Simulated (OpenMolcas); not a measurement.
# Rh⁵⁺ among point charges: CASSCF and CASPT2 levels and susceptibility, part 2 of 2

Aim: the splitting of the states of Rh⁵⁺ in the field of 4 point charges, its lowest levels with spin-orbit coupling and its magnetic susceptibility.

OpenMolcas 26.06; ANO-RCC-VDZP, DKH2, active space 4 electrons in 5 orbitals (4d), orbitals: per spin and parity. Surroundings: 4 point charges of -2.5 e arranged as a square (D4h), 1.84 Å from the ion.

**7. CASPT2: IPEA 0.25, imaginary shift 0.1 (closed shells correlated: 4s 4p)**

Contents of a.inp:

```
>>> COPY JOB001 $Project.JobIph
&CASPT2
Multistate=5 1 2 3 4 5
NoMult
Frozen=8 6
IPEA=0.25
Imaginary=0.1
MaxIter=60
WThr=0.0 0.3 0.05
PrWF=0.5
NoMix
>>> COPY JOB002 $Project.JobIph
&CASPT2
Multistate=45 1 2 3 4 5 6 7 8 9 10 11 12 13 14 15 16 17 18 19 20 21 22
23 24 25 26 27 28 29 30 31 32 33 34 35 36 37 38 39 40 41 42 43 44 45
NoMult
Frozen=8 6
IPEA=0.25
Imaginary=0.1
MaxIter=60
WThr=0.0 0.3 0.05
PrWF=0.5
NoMix
>>> COPY JOB003 $Project.JobIph
&CASPT2
Multistate=50 1 2 3 4 5 6 7 8 9 10 11 12 13 14 15 16 17 18 19 20 21 22
23 24 25 26 27 28 29 30 31 32 33 34 35 36 37 38 39 40 41 42 43 44 45 46
47 48 49 50
NoMult
Frozen=8 6
IPEA=0.25
Imaginary=0.1
MaxIter=60
WThr=0.0 0.3 0.05
PrWF=0.5
NoMix
```

Run with:

```console
$ OMP_NUM_THREADS=1 MOLCAS_MEM=1689 MOLCAS_PROJECT=a pymolcas a.inp > a.log
```

Log:

```text
Orbital specifications:
      -----------------------

      Symmetry species                           1   2
                                                ag  au
      Frozen orbitals                            8   6
      Inactive orbitals                          1   3
      Active orbitals                            5   0
      Secondary orbitals                         7  13
      Deleted orbitals                           0   0
      Number of basis functions                 21  22
Type of calculation                        SS-CASPT2
      Fock operator                              state-specific
      IPEA shift                                 0.25
      Real shift                                 0.00
      Imaginary shift                            0.10
      The input orbitals will be transformed to quasi-canonical
Reference energy:       -4789.1232058779
      E2 (Non-variational):      -0.2142650089
      Shift correction:          -0.0000816869
      E2 (Variational):          -0.2143466958
      Total energy:           -4789.3375525737
      Residual norm:              0.0000000752
      Reference weight:           0.96100
      Contributions to the CASPT2 correlation energy
      Active & Virtual Only:         -0.0294245419
      One Inactive Excited:          -0.1070067046
      Two Inactive Excited:          -0.0778337624
Reference energy:       -4789.0816323423
      E2 (Non-variational):      -0.2137800367
      Shift correction:          -0.0000811781
      E2 (Variational):          -0.2138612148
      Total energy:           -4789.2954935571
      Residual norm:              0.0000000824
      Reference weight:           0.96112
      Contributions to the CASPT2 correlation energy
      Active & Virtual Only:         -0.0290230793
      One Inactive Excited:          -0.1070482147
      Two Inactive Excited:          -0.0777087427
::    CASPT2 Root  1     Total energy:  -4789.33755257
::    CASPT2 Root  2     Total energy:  -4789.29549356
::    CASPT2 Root  3     Total energy:  -4789.22124024
::    CASPT2 Root  4     Total energy:  -4789.22124024
::    CASPT2 Root  5     Total energy:  -4789.19938241
Orbital specifications:
      -----------------------

      Symmetry species                           1   2
                                                ag  au
      Frozen orbitals                            8   6
      Inactive orbitals                          1   3
      Active orbitals                            5   0
      Secondary orbitals                         7  13
      Deleted orbitals                           0   0
      Number of basis functions                 21  22
Type of calculation                        SS-CASPT2
      Fock operator                              state-specific
      IPEA shift                                 0.25
      Real shift                                 0.00
      Imaginary shift                            0.10
      The input orbitals will be transformed to quasi-canonical
Reference energy:       -4789.0322344342
      E2 (Non-variational):      -0.2252216861
      Shift correction:          -0.0000912453
      E2 (Variational):          -0.2253129315
      Total energy:           -4789.2575473656
      Residual norm:              0.0000000445
      Reference weight:           0.95842
      Contributions to the CASPT2 correlation energy
      Active & Virtual Only:         -0.0332425080
      One Inactive Excited:          -0.1124225405
      Two Inactive Excited:          -0.0795566376
Reference energy:       -4789.0268973963
      E2 (Non-variational):      -0.2231324586
      Shift correction:          -0.0000885965
      E2 (Variational):          -0.2232210551
      Total energy:           -4789.2501184514
      Residual norm:              0.0000000429
      Reference weight:           0.95905
      Contributions to the CASPT2 correlation energy
      Active & Virtual Only:         -0.0321958935
      One Inactive Excited:          -0.1112122847
      Two Inactive Excited:          -0.0797242804
::    CASPT2 Root  1     Total energy:  -4789.25754737
::    CASPT2 Root  2     Total energy:  -4789.25011845
::    CASPT2 Root  3     Total energy:  -4789.25011845
::    CASPT2 Root  4     Total energy:  -4789.24335127
::    CASPT2 Root  5     Total energy:  -4789.24335127
::    CASPT2 Root  6     Total energy:  -4789.23987454
::    CASPT2 Root  7     Total energy:  -4789.23010652
::    CASPT2 Root  8     Total energy:  -4789.22859970
::    CASPT2 Root  9     Total energy:  -4789.21761006
::    CASPT2 Root 10     Total energy:  -4789.19998196
::    CASPT2 Root 11     Total energy:  -4789.20249088
::    CASPT2 Root 12     Total energy:  -4789.20249089
::    CASPT2 Root 13     Total energy:  -4789.19978219
::    CASPT2 Root 14     Total energy:  -4789.19978220
::    CASPT2 Root 15     Total energy:  -4789.19313250
::    CASPT2 Root 16     Total energy:  -4789.18944040
::    CASPT2 Root 17     Total energy:  -4789.18228056
::    CASPT2 Root 18     Total energy:  -4789.16171337
::    CASPT2 Root 19     Total energy:  -4789.16171338
::    CASPT2 Root 20     Total energy:  -4789.16081657
::    CASPT2 Root 21     Total energy:  -4789.14783010
::    CASPT2 Root 22     Total energy:  -4789.14783010
::    CASPT2 Root 23     Total energy:  -4789.14866573
::    CASPT2 Root 24     Total energy:  -4789.14115298
::    CASPT2 Root 25     Total energy:  -4789.11704520
::    CASPT2 Root 26     Total energy:  -4789.11704519
::    CASPT2 Root 27     Total energy:  -4789.11971244
::    CASPT2 Root 28     Total energy:  -4789.10542538
::    CASPT2 Root 29     Total energy:  -4789.10542538
::    CASPT2 Root 30     Total energy:  -4789.09665003
Orbital specifications:
      -----------------------

      Symmetry species                           1   2
                                                ag  au
      Frozen orbitals                            8   6
      Inactive orbitals                          1   3
      Active orbitals                            5   0
      Secondary orbitals                         7  13
      Deleted orbitals                           0   0
      Number of basis functions                 21  22
Type of calculation                        SS-CASPT2
      Fock operator                              state-specific
      IPEA shift                                 0.25
      Real shift                                 0.00
      Imaginary shift                            0.10
      The input orbitals will be transformed to quasi-canonical
Reference energy:       -4788.9903489482
      E2 (Non-variational):      -0.2213992291
      Shift correction:          -0.0000875493
      E2 (Variational):          -0.2214867784
      Total energy:           -4789.2118357265
      Residual norm:              0.0000009180
      Reference weight:           0.95933
      Contributions to the CASPT2 correlation energy
      Active & Virtual Only:         -0.0277177659
      One Inactive Excited:          -0.1196593990
      Two Inactive Excited:          -0.0740220641
Reference energy:       -4788.9884693928
      E2 (Non-variational):      -0.2221879242
      Shift correction:          -0.0000880325
      E2 (Variational):          -0.2222759567
      Total energy:           -4789.2107453495
      Residual norm:              0.0000008617
      Reference weight:           0.95924
      Contributions to the CASPT2 correlation energy
      Active & Virtual Only:         -0.0284872921
      One Inactive Excited:          -0.1186042840
      Two Inactive Excited:          -0.0750963481
::    CASPT2 Root  1     Total energy:  -4789.21183573
::    CASPT2 Root  2     Total energy:  -4789.21074535
::    CASPT2 Root  3     Total energy:  -4789.21074534
::    CASPT2 Root  4     Total energy:  -4789.20948314
::    CASPT2 Root  5     Total energy:  -4789.20782513
::    CASPT2 Root  6     Total energy:  -4789.19922483
::    CASPT2 Root  7     Total energy:  -4789.18457172
::    CASPT2 Root  8     Total energy:  -4789.18457171
::    CASPT2 Root  9     Total energy:  -4789.18459726
::    CASPT2 Root 10     Total energy:  -4789.17276124
::    CASPT2 Root 11     Total energy:  -4789.17045832
::    CASPT2 Root 12     Total energy:  -4789.15996226
::    CASPT2 Root 13     Total energy:  -4789.15996226
::    CASPT2 Root 14     Total energy:  -4789.15736757
::    CASPT2 Root 15     Total energy:  -4789.13614633
::    CASPT2 Root 16     Total energy:  -4789.13614633
::    CASPT2 Root 17     Total energy:  -4789.12938542
::    CASPT2 Root 18     Total energy:  -4789.12365898
::    CASPT2 Root 19     Total energy:  -4789.11618136
::    CASPT2 Root 20     Total energy:  -4789.10334977
::    CASPT2 Root 21     Total energy:  -4789.10334976
::    CASPT2 Root 22     Total energy:  -4789.09755907
::    CASPT2 Root 23     Total energy:  -4789.09197422
::    CASPT2 Root 24     Total energy:  -4789.10126410
::    CASPT2 Root 25     Total energy:  -4789.08837396
::    CASPT2 Root 26     Total energy:  -4789.08837397
::    CASPT2 Root 27     Total energy:  -4789.06425347
::    CASPT2 Root 28     Total energy:  -4789.06867719
::    CASPT2 Root 29     Total energy:  -4789.06207967
::    CASPT2 Root 30     Total energy:  -4789.06207967
```

Time for this run: 3.8 s (1 thread, shared host).

SS-CASPT2: lowest energy less the reference's lowest, -0.2143 hartree; reference weights 0.953 to 0.961.

Spin-free states, with their symmetry labels:

```tsv
state	degeneracy	E (cm-1)	free-ion L (%)
5B1	1	0	D (100)
5B2	1	9231	D (100)
3A2	1	17559	H (45)
3E	2	19190	H (41)
3E	2	20675	G (36)
3B1	1	21438	H (64)
3A2	1	23582	G (35)
3A1	1	23912	G (52)
5E	2	25528	D (100)
3B1	1	26324	F (47)
1A1	1	27592	I (78)
1E	2	27831	I (72)
1B1	1	28108	I (67)
1B2	1	28472	I (33)
3E	2	29643	G (35)
3B2	1	30193	H (46)
3E	2	30237	H (43)
5A1	1	30325	D (100)
1A1	1	30359	D (55)
3B2	1	31697	F (50)
3A2	1	32507	P (47)
1B1	1	33570	F (33)
1E	2	33575	I (33)
3A1	1	34078	G (55)
```

With spin-orbit coupling:

```csv
E (cm-1),Degeneracy,Label,2S+1,g
0,1,A1,5,
21,1,A2,5,
380,2,E,5,0.00 0.00 3.17
500,1,B1,5,
9560,1,B2,5,
9660,2,E,5,0.00 0.00 4.77
9900,1,A1,5,
9920,1,A2,5,
17550,1,A1,3,
17580,2,E,3,0.00 0.00 3.63
18350,1,B2,3,
19160,1,B1,3,
19240,1,A1,3,
19350,1,B1,3,
19880,2,E,3,0.00 0.00 0.75
20030,1,B2,3,
20470,1,A2,3,
20780,2,E,3,0.00 0.00 1.81
21310,1,A1,3,
21470,2,E,3,0.00 0.00 2.25
22000,1,B2,3,
22530,1,A2,3,
23090,2,E,3,0.00 0.00 0.46
23660,1,A1,3,
```

Powder χT (cm³ K/mol): 0.18 at 2 K, 0.45 at 5 K, 0.82 at 10 K, 1.17 at 20 K, 1.44 at 50 K, 1.65 at 100 K, 1.82 at 150 K, 1.97 at 200 K, 2.08 at 250 K, 2.17 at 300 K.

**8. The methods side by side**

A. CASSCF
B. SS-CASPT2, IPEA 0.25, imaginary shift 0.1 (closed shells correlated: 4s 4p)

```tsv
method	ground state	first state of that spin (cm-1)	first gap with spin-orbit (cm-1)	χT at 300 K
A	5B1	5B2 9124	16.5	2.18
B	5B1	5B2 9231	20.8	2.17
```

**9. Summary of results**

The summary covers parts 1 to 2.

| quantity | value |
| --- | --- |
| method | SS-CASPT2, IPEA 0.25, imaginary shift 0.1 (closed shells correlated: 4s 4p) |
| spin-free ground state | 5B1, 1-fold in its orbital part |
| first state of the same spin within the active space | 5B2 at 9230 cm⁻¹ |
| lowest level | 1-fold A1 |
| next level | 20.8 cm⁻¹ |
| χT at 300 K | 2.17 cm³ K/mol |
| effective moment at 300 K | 4.16 μB |

Cost by method:

```tsv
method	time of its own steps	time with the reference
A. CASSCF	17 s	17 s
B. SS-CASPT2, IPEA 0.25, imaginary shift 0.1, +4s 4p	3.8 s	21 s
```

Times are of one thread on a shared host.

The spin-free ground state (5B1) comes to 100 % from free-ion D terms and keeps the highest spin of the shell. χT at 300 K is 2.17, against 3.01 cm³ K/mol for the spin alone, so spin-orbit coupling lowers it. An active space of the d shell alone favours high spin; real ions in strong fields can be low spin. The field of point charges can differ much from that of real complexes. With metal d orbitals alone active, the gaps between spin states are rough; where two lie within a few thousand cm-1, their order is open. This is an electrostatic model: the charges have no orbitals.

Of two timed runs behind this, the shorter took 3.8 s of wall time and the longer 17 s, on one thread (processor not recorded).
